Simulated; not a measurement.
# AlIn3N4: the cost of one run

Program: an electronic-structure code. Level of theory: DFT PBEsol, scalar-relativistic, plane waves, PAW. These are calculated values, not measurements.

2 further runs of the same task are left out: 2 set aside as unsound or not needed. Runs told in other sessions of the task aren't counted.

## Step 1: The system as given

The structure is monoclinic, space group Pm (No. 6). Conventional cell: a = 5.142 Å, b = 3.165 Å, c = 5.478 Å, α = 90.00°, β = 90.04°, γ = 90.00°. Around Al (site symmetry m) lie 4 N at 1.89 to 1.90 Å. Ga (site symmetry m) is surrounded by 4 N at 1.94 to 1.95 Å. Ga (site symmetry m) is surrounded by 4 N at 1.94 to 1.96 Å. Ga (site symmetry m) is surrounded by 4 N at 1.95 to 1.96 Å. N (site symmetry m) has 1 Al at 1.89 Å and 3 Ga at 1.95 Å in its first shell of neighbours. Around N (site symmetry m) lie 2 Al at 1.90 Å and 2 Ga at 1.96 Å. N (site symmetry m) has 4 Ga at 1.94 to 1.95 Å in its first shell of neighbours. N (site symmetry m) is surrounded by 1 Al at 1.90 Å and 3 Ga at 1.94 Å.

As a file:

```
Al Ga N
1.0
     5.14235    0.00000    0.00012
     0.00000    3.16498    0.00000
    -0.00359    0.00000    5.47849
Al Ga N
1 3 4
Direct
  0.00060 0.50000 0.66736
  0.49912 0.50000 0.33492
  0.49903 0.00000 0.83156
  0.99986 0.00000 0.16618
  0.11967 0.50000 0.34010
  0.11765 0.00000 0.82638
  0.62044 0.00000 0.16622
  0.63123 0.50000 0.66730
```

It goes back to an entry of the Materials Project, which need not be the stable form.

It is the result of an earlier relaxation at this level (volume 11.15 Å³/atom; gap on the mesh: 2.36 eV).

## Step 2: Ga → In: the starting cell

The start of AlIn3N4: fractional positions of relaxed AlGa3N4, cell scaled by 1.049, a guess from tabulated radii.

## Step 3: A first look at the start (AlIn3N4)

input.yaml reads:

```yaml
crystal:
  lattice:
    - [5.3950227659, 0.0, 0.0001274747]
    - [0.0, 3.3204976468, 0.0]
    - [-0.0037618721, 0.0, 5.7476822263]
  atoms:
    - { symbol: Al, position: [0.0006034226, 0.5, 0.6673576239] }
    - { symbol: In, position: [0.4991167027, 0.5, 0.3349195801] }
    - { symbol: In, position: [0.4990273848, 0.0, 0.8315570001] }
    - { symbol: In, position: [0.9998617814, 0.0, 0.1661805288] }
    - { symbol: "N", position: [0.1196687535, 0.5, 0.3400974155] }
    - { symbol: "N", position: [0.1176459792, 0.0, 0.826376059] }
    - { symbol: "N", position: [0.6204436392, 0.0, 0.1662162872] }
    - { symbol: "N", position: [0.6312323467, 0.5, 0.6672965054] }
basis:
  ecutwfc: 420
kpoints:
  mp_grid: { grid: [4, 6, 4] }
hamiltonian:
  xc: pbesol
scf:
  occupations: { method: gaussian, width: 0.1 }
output:
  forces: true
  stress: true
  eigenvalues: true
```

On the command line:

```console
dft run input.yaml --threads 2 --pin off --max-ram 5120MiB --backend cpu --events-out ev --progress --plain --runs-dir out
```

**Question.** How long does this run take on 2 threads of Arm Neoverse V2, shared host, and how much memory does it need?

About 6 s, with a peak of 0.4 GiB.
